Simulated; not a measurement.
# CrNi (R-3m): further runs

Runs on CrNi. Level: PBE. Tasks: single point.

Program: an electronic-structure code. These are calculated values, not measurements. Logs are shortened: lines on timing, memory, paths and dates and some standing lists are left out, and cuts for length are marked.

## Step 1: The crystal as given

The structure is trigonal, space group R-3m (No. 166). The conventional cell has a = 2.489 Å, b = 2.489 Å, c = 12.443 Å, α = 90.00°, β = 90.00°, γ = 120.00°. Around Ni (site symmetry -3m) lie 6 Ni at 2.49 Å and 6 Cr at 2.52 Å. Cr (site symmetry -3m) has 6 Cr at 2.49 Å and 6 Ni at 2.52 Å as nearest neighbours.

The cell comes from a database or a generator and needn't be the stable form of this composition.

## Step 2: Single point, PBE

Contents of input.yaml:

```yaml
crystal:
  lattice:
    - [1.2444927944, 0.7185082499, 4.1478027932]
    - [-1.2444927944, 0.7185082499, 4.1478027932]
    - [0.0, -1.4370164997, 4.1478027932]
  atoms:
    - { symbol: Ni, position: [0.5, 0.5, 0.5] }
    - { symbol: Cr, position: [0.0, 0.0, 0.0] }
hamiltonian:
  xc: pbe
  pseudopotentials: { kind: paw }
kpoints:
  mp_grid: { grid: [12, 12, 12] }
scf:
  occupations: { method: fermi_dirac, width: 0.05 }
output:
  forces: true
  stress: true
  eigenvalues: true
  write_density: true
  write_potential: true
  elf: true
  volumetric_format: npy
```

Potentials or basis: built-in PAW.

On the command line:

```console
$ dft run input.yaml --threads 2 --pin off --max-ram 5632MiB --backend cpu --events-out ev --progress --plain --runs-dir out
```

The log of the run:

```text
Warning: RAYON_NUM_THREADS=2 ignored (pool sized by the plan → 2); use --threads N
basis.fft_grid_basis auto: the FFT boxes are laid along the combinations [[1, -1, 0], [0, 1, 0], [0, -1, 1]] of the cell's own vectors, 2.489, 4.390 and 2.489 Å long. The dense box has 18×30×18 points. Along the cell's own vectors, as sized, it would have 30×30×30, 2.78 times as many. Of the 12 symmetry operations that the crystal satisfies within crystal.symmetry.tolerance (time reversal apart; of a slab, those that keep its plane) the dense box along the cell's own vectors carries 12, and the one as laid loses 8 of those. basis.fft_grid_basis: typed keeps the cell's own vectors: state it where this run's energies or levels are differenced outside the engine with another run's, or held beside a run that keeps those vectors. Those combinations have planes normal to reciprocal vector 3, as the cell's own vectors have. Each planar average written beside output.write_density, output.write_potential has a row for each plane of the box: 18. The volumetric files lie along those combinations, not along the cell's own vectors: a cube or XSF file states them, and fields.json those of NumPy files.
Engine: dft, aarch64-unknown-linux-gnu
Pseudopotentials: kind: paw
Pseudopotential: Ni, paw, valence charge 18, recommended cutoff 420 eV (normal), Ni.paw
Pseudopotential: Cr, paw, valence charge 14, recommended cutoff 420 eV (normal), Cr.paw
Functional definition: PBE
  parameter kappa = 0.804
  parameter beta = 0.06672455060314922
  exchange = pbe_x(kappa = kappa, mu = beta*pi^2/3)
  correlation = pbe_c(beta = beta)
Crystal: 2 atoms, lattice volume = 22.253 Å³
Basis set: ecut = 420 eV, 421 PW (Γ), FFT grids on a1−a2, a2, −a2+a3, exchange–correlation on 36×60×36 points (8 copies of the dense FFT grid, shifted against one another)
Bands: 20, of which v1, the nominal top of the filled ones, is band 16 counted from 1 (15 counted from 0)
Symmetry: 12 space group operations
Space group: R-3m (ITA 166), of the structure as read, at distance tolerance 2.8e-5 Å
k-points: 189 of 1728
Non-local potential: Ni, projectors of the file, l = 0: 3, l = 1: 2, l = 2: 3, l = 3: 1
Non-local potential: Cr, projectors of the file, l = 0: 3, l = 1: 2, l = 2: 3, l = 3: 1
PAW form: soft (Blöchl's): semilocal exchange-correlation on the pseudo side does not see the compensation charge
PAW one-centre angular grid: Ni, 590 points (default); XC on 64 Gauss nodes
PAW one-centre angular grid: Cr, 590 points (default); XC on 64 Gauss nodes
Initial density: superposition of atomic densities (neutral atoms: chi_scale 0, normalization atom), corrected by the library's trained network
Initial wavefunctions: pseudopotential atomic-orbital guess
Functional: x = pbe(κ = 0.804, μ = 0.2195149727645171), c = pbe(β = 0.06672455060314922)
SCF iter   1: F=—  HF=-9217.185547 eV  |F-HF|=—  |Δ(HF+E_count)|=         —  Δρ=1.64e-2  dr2=6.67e-2  ethr=1.77e-3  ⟨swp⟩=3.3  Hψ=13830  notcnv=0
preconditioner: auto → none  [metal: Δε(μ)=0.012 eV  Ē_g=4.524 eV  σ=0.050 eV  W_gap=0.06  n_scr=2 (ndim 8)  ℏωp=31.5 eV  f_vac=0.000  D(μ)=3.02/eV (n_scr^D=36)  sad-step TF]
SCF iter   2: F=—  HF=-9217.184106 eV  |F-HF|=—  |Δ(HF+E_count)|=   1.44e-3  Δρ=1.40e-2  dr2=5.47e-2  ethr=2.08e-4  ⟨swp⟩=1.0  Hψ=5292  notcnv=0
SCF iter   3: F=—  HF=-9217.181595 eV  |F-HF|=—  |Δ(HF+E_count)|=   2.51e-3  Δρ=2.92e-3  dr2=2.22e-3  ethr=1.71e-4  ⟨swp⟩=1.2  Hψ=3839  notcnv=0
SCF iter   4: F=—  HF=-9217.181478 eV  |F-HF|=—  |Δ(HF+E_count)|=   1.17e-4  Δρ=5.88e-4  dr2=5.43e-5  ethr=6.93e-6  ⟨swp⟩=1.0  Hψ=3783  notcnv=0
SCF iter   5: F=—  HF=-9217.181502 eV  |F-HF|=—  |Δ(HF+E_count)|=   2.46e-5  Δρ=1.12e-4  dr2=1.20e-6  ethr=1.70e-7  ⟨swp⟩=1.9  Hψ=4684  notcnv=0
SCF iter   6: F=—  HF=-9217.181502 eV  |F-HF|=—  |Δ(HF+E_count)|=   2.80e-8  Δρ=3.60e-5  dr2=1.57e-7  ethr=3.13e-10  ⟨swp⟩=9.3  Hψ=32451  notcnv=0
SCF iter   7: F=-9217.181502 eV  HF=-9217.181502 eV  |F-HF|=6.28e-10  |Δ(HF+E_count)|=   3.13e-8  Δρ=5.58e-6  dr2=1.99e-9  ethr=3.13e-10  ⟨swp⟩=7.7  Hψ=23341  notcnv=0
SCF 1 converged in 7 iterations: F = -9217.181502 eV  dr2 = 1.99e-9
SCF converged after 7 iterations
Free energy (F): -9217.181502 eV
Harris-Foulkes:  -9217.181502 eV  (|F-HF|=6.28e-10)
Internal energy: -9217.156512 eV  (E = F + TS)
E sigma→0 (E₀):  -9217.169007 eV
Entropy (-TS):   -0.024990 eV (-12.495 meV/atom)
Fermi energy:    19.026503 eV
--- Per-component energies (eV) ---
  E_band       = -420.996035
  E_kinetic    = 626.449048
  E_local      = -4713.274369  (includes V_loc(G=0)·N_el)
  E_nonlocal   = 712.081700
  E_hartree    = 2002.060158
  E_xc         = -225.438592
  E_vxc        = -288.832260  (∫ρ·V_xc dr)
  E_paw        = -2822.902301  (= ΣΔE_a)
  E_vpaw       = -761.541757  (= ΣTr[D̂ρ^β])
  E_aug_tail   = 0.000874  (compensation charges beyond the density's cutoff)
  E_ewald      = -4796.133031
  E_smearing   = -0.024990  (= −TS)
  E_closure    = 0.000000  (closes the sum)
  Σ components = -9217.181502   (vs F -9217.181502, Δ=0.00e0)
--- Forces (eV/Å), atoms counted from 1 ---
  atom   1  Ni     0.00000000     0.00000000     0.00000000
  atom   2  Cr     0.00000000    -0.00000000     0.00000000
  max |Σ_I F_I| component: 2.36e-28 eV/Å
--- Stress (GPa, compression-positive) ---
        0.815623       0.000000       0.000000
        0.000000       0.815623       0.000000
        0.000000       0.000000       3.933333
  P = ⅓ Tr σ = 1.8549 GPa (18.549 kbar)
--- Band table (eV; the first three rows and the last of 189) ---
  k-point 0: bands = ["-84.4279", "-52.6526", "-44.9845", "-44.6383", "-44.6383", "-24.1137", "-23.4578", "-23.4578", "10.3790", "14.4044", "16.9504", "16.9504", "17.2311", "17.4964", "17.4964", "18.8094", "19.0502", "19.0502", "20.7081", "20.7081"]
  k-point 1: bands = ["-84.4264", "-52.6420", "-44.9830", "-44.6495", "-44.6410", "-24.1053", "-23.5154", "-23.4708", "10.6370", "14.5825", "16.8559", "17.0490", "17.2320", "17.3156", "17.5198", "18.4407", "19.0105", "19.1807", "20.6518", "21.3291"]
  k-point 2: bands = ["-84.4223", "-52.6130", "-44.9788", "-44.6802", "-44.6486", "-24.0824", "-23.6712", "-23.5062", "11.3806", "15.0468", "16.5389", "16.7567", "17.3172", "17.4574", "17.5683", "18.0118", "18.7711", "19.5812", "20.4962", "22.5689"]
  k-point 188: bands = ["-84.4279", "-52.6536", "-44.9819", "-44.6382", "-44.6382", "-24.1220", "-23.4580", "-23.4580", "12.1541", "13.1153", "16.2874", "17.0546", "17.0546", "17.3497", "17.8669", "17.8669", "18.7106", "18.7106", "20.4315", "20.4315"]
```

rho_z.tsv:

```text
# z_ang	rho[e/angstrom^3]
# format = dft-planar-average/11
# lattice	1.244492794	0.718508250	4.147802793
# lattice	-1.244492794	0.718508250	4.147802793
# lattice	0.000000000	-1.437016500	4.147802793
# sites	2
# site	28	0.000000000	0.000000000	6.221704190
# site	24	0.000000000	0.000000000	0.000000000
0.000000	1.583194e0
0.243871	1.498535e0
0.487742	1.286155e0
0.731613	1.048501e0
0.975484	9.011372e-1
1.219355	9.406483e-1
[... 10 lines left out ...]
3.901937	1.286155e0
4.145808	1.498535e0
```

Wall time 4.9 s (2 threads of Arm Neoverse V1, shared host); peak memory 0.38 GiB.

Results:

| Item | Value |
| --- | --- |
| Free energy | -9217.1815 eV |
| Pressure | 1.9 GPa |
| Band gap on the k mesh | none (metal or under the smearing width) |

Caveat: the run has no spin polarisation. Spin polarisation is off, so any magnetic state and its effect on volume and gap are missing.

## Step 3: Single point, PBE, collinear spin, ferromagnetic start

input.yaml, as its differences from that of step 2:

```diff
@@ -6,4 +6,4 @@
   atoms:
-    - { symbol: Ni, position: [0.5, 0.5, 0.5] }
-    - { symbol: Cr, position: [0.0, 0.0, 0.0] }
+    - { symbol: Ni, position: [0.5, 0.5, 0.5], spin: 1.0 }
+    - { symbol: Cr, position: [0.0, 0.0, 0.0], spin: 3.0 }
 hamiltonian:
@@ -11,2 +11,4 @@
   pseudopotentials: { kind: paw }
+magnetization:
+  spin_polarized: true
 kpoints:
```

Potentials or basis: built-in PAW.

On the command line:

```console
$ dft run input.yaml --threads 2 --pin off --max-ram 5632MiB --backend cpu --events-out ev --progress --plain --runs-dir out
```

Run time: 16 s. Hardware: 2 threads of Arm Neoverse V1, shared host; peak memory 0.47 GiB.

The run converged. Its results:

| Quantity | Value |
| --- | --- |
| Free energy | -9217.1815 eV |
| Pressure | 1.9 GPa |
| Band gap on the k mesh | none (metal or under the smearing width) |
| Net moment | 0.00 μB per cell |
| Absolute moment | 0.00 μB per cell |

Stress tensor (GPa, compression positive):
```
0.82 0.00 0.00
0.00 0.82 0.00
0.00 0.00 3.93
```

Levels at points of the mesh, in eV from the Fermi level:
Spin up:
```csv
k point,band 12,band 13,band 14,band 15,band 16,band 17,band 18,band 19,band 20,band 21
"(0.00, 0.00, 0.00)",-2.08,-1.80,-1.53,-1.53,-0.22,0.02,0.02,1.68,1.68,7.51
"(0.00, 0.00, -0.50)",-2.93,-2.26,-1.51,-1.08,-0.27,0.70,2.77,2.89,4.48,8.77
"(0.00, -0.50, -0.50)",-1.94,-1.79,-0.27,0.05,0.26,1.40,1.66,2.78,3.03,7.55
"(-0.50, -0.50, -0.50)",-1.97,-1.97,-1.68,-1.16,-1.16,-0.32,-0.32,1.40,1.40,14.03
```
Spin down:
| k point | band 14 | band 15 | band 16 | band 17 | band 18 | band 19 |
| --- | --- | --- | --- | --- | --- | --- |
| (0.00, 0.00, 0.00) | -1.53 | -1.53 | -0.22 | 0.02 | 0.02 | 1.68 |
| (0.00, 0.00, -0.50) | -1.51 | -1.08 | -0.27 | 0.70 | 2.77 | 2.89 |
| (0.00, -0.50, -0.50) | -0.27 | 0.05 | 0.26 | 1.40 | 1.66 | 2.78 |
| (-0.50, -0.50, -0.50) | -1.68 | -1.16 | -1.16 | -0.32 | -0.32 | 1.40 |

Caveat: the starting moments collapsed, and a magnetic state may lie lower; the starting moments weren't kept.

## Step 4: Single point, PBE, collinear spin, antiferromagnetic start

input.yaml, as its differences from that of step 3:

```diff
@@ -7,3 +7,3 @@
     - { symbol: Ni, position: [0.5, 0.5, 0.5], spin: 1.0 }
-    - { symbol: Cr, position: [0.0, 0.0, 0.0], spin: 3.0 }
+    - { symbol: Cr, position: [0.0, 0.0, 0.0], spin: -3.0 }
 hamiltonian:
@@ -21,5 +21 @@
   eigenvalues: true
-  write_density: true
-  write_potential: true
-  elf: true
-  volumetric_format: npy
```

On the command line:

```console
$ dft run input.yaml --threads 2 --pin off --max-ram 5632MiB --backend cpu --events-out ev --progress --plain --runs-dir out
```

Run time: 28 s. Hardware: 2 threads of Arm Neoverse V1, shared host; peak memory 0.53 GiB.

The run converged. Its results:

```
Free energy            : -9217.1815 eV
Pressure               : 1.9 GPa
Band gap on the k mesh : none (metal or under the smearing width)
Net moment             : 0.00 μB per cell
Absolute moment        : 0.00 μB per cell
```

Stress tensor (GPa, compression positive):
```
0.82 0.00 0.00
0.00 0.82 0.00
0.00 0.00 3.93
```

Levels at points of the mesh, in eV from the Fermi level:
Spin up:
| k point | band 12 | band 13 | band 14 | band 15 | band 16 | band 17 | band 18 | band 19 | band 20 | band 21 |
| --- | --- | --- | --- | --- | --- | --- | --- | --- | --- | --- |
| (0.00, 0.00, 0.00) | -2.08 | -1.80 | -1.53 | -1.53 | -0.22 | 0.02 | 0.02 | 1.68 | 1.68 | 7.51 |
| (0.00, 0.00, -0.50) | -2.93 | -2.26 | -1.51 | -1.08 | -0.27 | 0.70 | 2.77 | 2.89 | 4.48 | 8.77 |
| (0.00, -0.50, -0.50) | -1.94 | -1.79 | -0.27 | 0.05 | 0.26 | 1.40 | 1.66 | 2.78 | 3.03 | 7.55 |
| (-0.50, -0.50, -0.50) | -1.97 | -1.97 | -1.68 | -1.16 | -1.16 | -0.32 | -0.32 | 1.40 | 1.40 | 14.03 |
Spin down:
| k point | band 14 | band 15 | band 16 | band 17 | band 18 | band 19 |
| --- | --- | --- | --- | --- | --- | --- |
| (0.00, 0.00, 0.00) | -1.53 | -1.53 | -0.22 | 0.02 | 0.02 | 1.68 |
| (0.00, 0.00, -0.50) | -1.51 | -1.08 | -0.27 | 0.70 | 2.77 | 2.89 |
| (0.00, -0.50, -0.50) | -0.27 | 0.05 | 0.26 | 1.40 | 1.66 | 2.78 |
| (-0.50, -0.50, -0.50) | -1.68 | -1.16 | -1.16 | -0.32 | -0.32 | 1.40 |

Caveat: the starting moments collapsed, and a magnetic state may lie lower; the starting moments weren't kept.

## Step 5: Single point, PBE, collinear spin, ferrimagnetic start

input.yaml, as its differences from that of step 4:

```diff
@@ -7,3 +7,3 @@
     - { symbol: Ni, position: [0.5, 0.5, 0.5], spin: 1.0 }
-    - { symbol: Cr, position: [0.0, 0.0, 0.0], spin: -3.0 }
+    - { symbol: Cr, position: [0.0, 0.0, 0.0], spin: -1.5 }
 hamiltonian:
```

On the command line:

```console
$ dft run input.yaml --threads 2 --pin off --max-ram 5632MiB --backend cpu --events-out ev --progress --plain --runs-dir out
```

It took 55 s on 2 threads of Arm Neoverse V1, shared host; peak memory 0.53 GiB.

It converged, with:

| Item | Value |
| --- | --- |
| Free energy | -9217.1815 eV |
| Pressure | 1.9 GPa |
| Band gap on the k mesh | none (metal or under the smearing width) |
| Net moment | 0.00 μB per cell |
| Absolute moment | 0.00 μB per cell |

Stress tensor (GPa, compression positive):
```
0.82 0.00 0.00
0.00 0.82 0.00
0.00 0.00 3.93
```

Levels at points of the mesh, in eV from the Fermi level:
Spin up:
```csv
k point,band 12,band 13,band 14,band 15,band 16,band 17,band 18,band 19,band 20,band 21
"(0.00, 0.00, 0.00)",-2.08,-1.80,-1.53,-1.53,-0.22,0.02,0.02,1.68,1.68,7.51
"(0.00, 0.00, -0.50)",-2.93,-2.26,-1.51,-1.08,-0.27,0.70,2.77,2.89,4.48,8.77
"(0.00, -0.50, -0.50)",-1.94,-1.79,-0.27,0.05,0.26,1.40,1.66,2.78,3.03,7.55
"(-0.50, -0.50, -0.50)",-1.97,-1.97,-1.68,-1.16,-1.16,-0.32,-0.32,1.40,1.40,14.03
```
Spin down:
```tsv
k point	band 14	band 15	band 16	band 17	band 18	band 19
(0.00, 0.00, 0.00)	-1.53	-1.53	-0.22	0.02	0.02	1.68
(0.00, 0.00, -0.50)	-1.51	-1.08	-0.27	0.70	2.77	2.89
(0.00, -0.50, -0.50)	-0.27	0.05	0.26	1.40	1.66	2.78
(-0.50, -0.50, -0.50)	-1.68	-1.16	-1.16	-0.32	-0.32	1.40
```

Caveat: the starting moments collapsed, and a magnetic state may lie lower; the starting moments weren't kept.

## Step 6: Single point, PBE, collinear spin, random start

input.yaml, as its differences from that of step 5:

```diff
@@ -6,4 +6,4 @@
   atoms:
-    - { symbol: Ni, position: [0.5, 0.5, 0.5], spin: 1.0 }
-    - { symbol: Cr, position: [0.0, 0.0, 0.0], spin: -1.5 }
+    - { symbol: Ni, position: [0.5, 0.5, 0.5], spin: 0.05 }
+    - { symbol: Cr, position: [0.0, 0.0, 0.0], spin: 2.05 }
 hamiltonian:
```

Potentials or basis: built-in PAW.

On the command line:

```console
$ dft run input.yaml --threads 2 --pin off --max-ram 5632MiB --backend cpu --events-out ev --progress --plain --runs-dir out
```

The log of the run:

```text
Warning: RAYON_NUM_THREADS=2 ignored (pool sized by the plan → 2); use --threads N
basis.fft_grid_basis auto: the FFT boxes are laid along the combinations [[1, 0, -1], [0, 1, -1], [0, 0, 1]] of the cell's own vectors, 2.489, 2.489 and 4.390 Å long. The dense box has 18×18×30 points. Along the cell's own vectors, as sized, it would have 30×30×30, 2.78 times as many. Of the 12 symmetry operations that the crystal satisfies within crystal.symmetry.tolerance (time reversal apart; of a slab, those that keep its plane) the dense box along the cell's own vectors carries 12, and the one as laid loses 8 of those. basis.fft_grid_basis: typed keeps the cell's own vectors: state it where this run's energies or levels are differenced outside the engine with another run's, or held beside a run that keeps those vectors.
Engine: dft, aarch64-unknown-linux-gnu
Pseudopotentials: kind: paw
Pseudopotential: Ni, paw, valence charge 18, recommended cutoff 420 eV (normal), Ni.paw
Pseudopotential: Cr, paw, valence charge 14, recommended cutoff 420 eV (normal), Cr.paw
Functional definition: PBE
  parameter kappa = 0.804
  parameter beta = 0.06672455060314922
  exchange = pbe_x(kappa = kappa, mu = beta*pi^2/3)
  correlation = pbe_c(beta = beta)
Crystal: 2 atoms, lattice volume = 22.253 Å³
Basis set: ecut = 420 eV, 421 PW (Γ), FFT grids on a1−a3, a2−a3, a3, exchange–correlation on 36×36×60 points (8 copies of the dense FFT grid, shifted against one another)
Bands: 22, of which v1, the nominal top of the filled ones, is band 16 counted from 1 (15 counted from 0)
Symmetry: 12 space group operations
Space group: R-3m (ITA 166), of the structure as read, at distance tolerance 2.8e-5 Å
[... 73 lines left out ...]
E sigma→0 (E₀):  -9217.169007 eV
Entropy (-TS):   -0.024990 eV (-12.495 meV/atom)
Fermi energy:    19.026500 eV
--- Per-component energies (eV) ---
  E_band       = -420.996141
  E_kinetic    = 626.448920
  E_local      = -4713.275761  (includes V_loc(G=0)·N_el)
  E_nonlocal   = 712.082046
  E_hartree    = 2002.061335
  E_xc         = -225.438553
  E_vxc        = -288.832209  (∫ρ·V_xc dr)
  E_paw        = -2822.902343  (= ΣΔE_a)
  E_vpaw       = -761.541555  (= ΣTr[D̂ρ^β])
  E_aug_tail   = 0.000874  (compensation charges beyond the density's cutoff)
  E_ewald      = -4796.133031
  E_smearing   = -0.024990  (= −TS)
  E_closure    = -0.000000  (closes the sum)
  Σ components = -9217.181502   (vs F -9217.181502, Δ=0.00e0)
--- Forces (eV/Å), atoms counted from 1 ---
  atom   1  Ni     0.00000000    -0.00000000     0.00000000
  atom   2  Cr     0.00000000    -0.00000000     0.00000000
  max |Σ_I F_I| component: 1.68e-28 eV/Å
--- Stress (GPa, compression-positive) ---
        0.815890       0.000000       0.000000
        0.000000       0.815890       0.000000
        0.000000       0.000000       3.933400
  P = ⅓ Tr σ = 1.8551 GPa (18.551 kbar)
--- Band table (eV; the first three rows and the last of 378) ---
  k-point 0 ↑: bands = ["-84.4279", "-52.6526", "-44.9845", "-44.6383", "-44.6383", "-24.1137", "-23.4578", "-23.4578", "10.3790", "14.4044", "16.9504", "16.9504", "17.2311", "17.4964", "17.4964", "18.8094", "19.0502", "19.0502", "20.7081", "20.7081", "26.5356", "39.1802"]
  k-point 1 ↑: bands = ["-84.4264", "-52.6420", "-44.9830", "-44.6495", "-44.6411", "-24.1054", "-23.5154", "-23.4708", "10.6370", "14.5825", "16.8559", "17.0489", "17.2319", "17.3156", "17.5197", "18.4407", "19.0105", "19.1807", "20.6518", "21.3291", "26.5934", "38.7588"]
  k-point 2 ↑: bands = ["-84.4224", "-52.6130", "-44.9788", "-44.6802", "-44.6486", "-24.0824", "-23.6712", "-23.5062", "11.3806", "15.0468", "16.5389", "16.7566", "17.3172", "17.4574", "17.5683", "18.0118", "18.7711", "19.5812", "20.4962", "22.5689", "26.8391", "36.1700"]
  k-point 188 ↓: bands = ["-84.4279", "-52.6535", "-44.9819", "-44.6383", "-44.6383", "-24.1220", "-23.4580", "-23.4580", "12.1541", "13.1152", "16.2874", "17.0545", "17.0545", "17.3497", "17.8669", "17.8669", "18.7106", "18.7106", "20.4315", "20.4315", "33.0567", "34.6794"]
```

Wall time 32 s (2 threads of Arm Neoverse V1, shared host); peak memory 0.46 GiB.

Results:

```yaml
Free_energy: -9217.1815 eV
Pressure: 1.9 GPa
Band_gap_on_the_k_mesh: none (metal or under the smearing width)
Net_moment: 0.00 μB per cell
Absolute_moment: 0.00 μB per cell
```

Stress tensor (GPa, compression positive):
```
0.82 0.00 0.00
0.00 0.82 0.00
0.00 0.00 3.93
```

Caveat: the starting moments collapsed, and a magnetic state may lie lower; the starting moments weren't kept.

(Continued in part 2 of 2.)
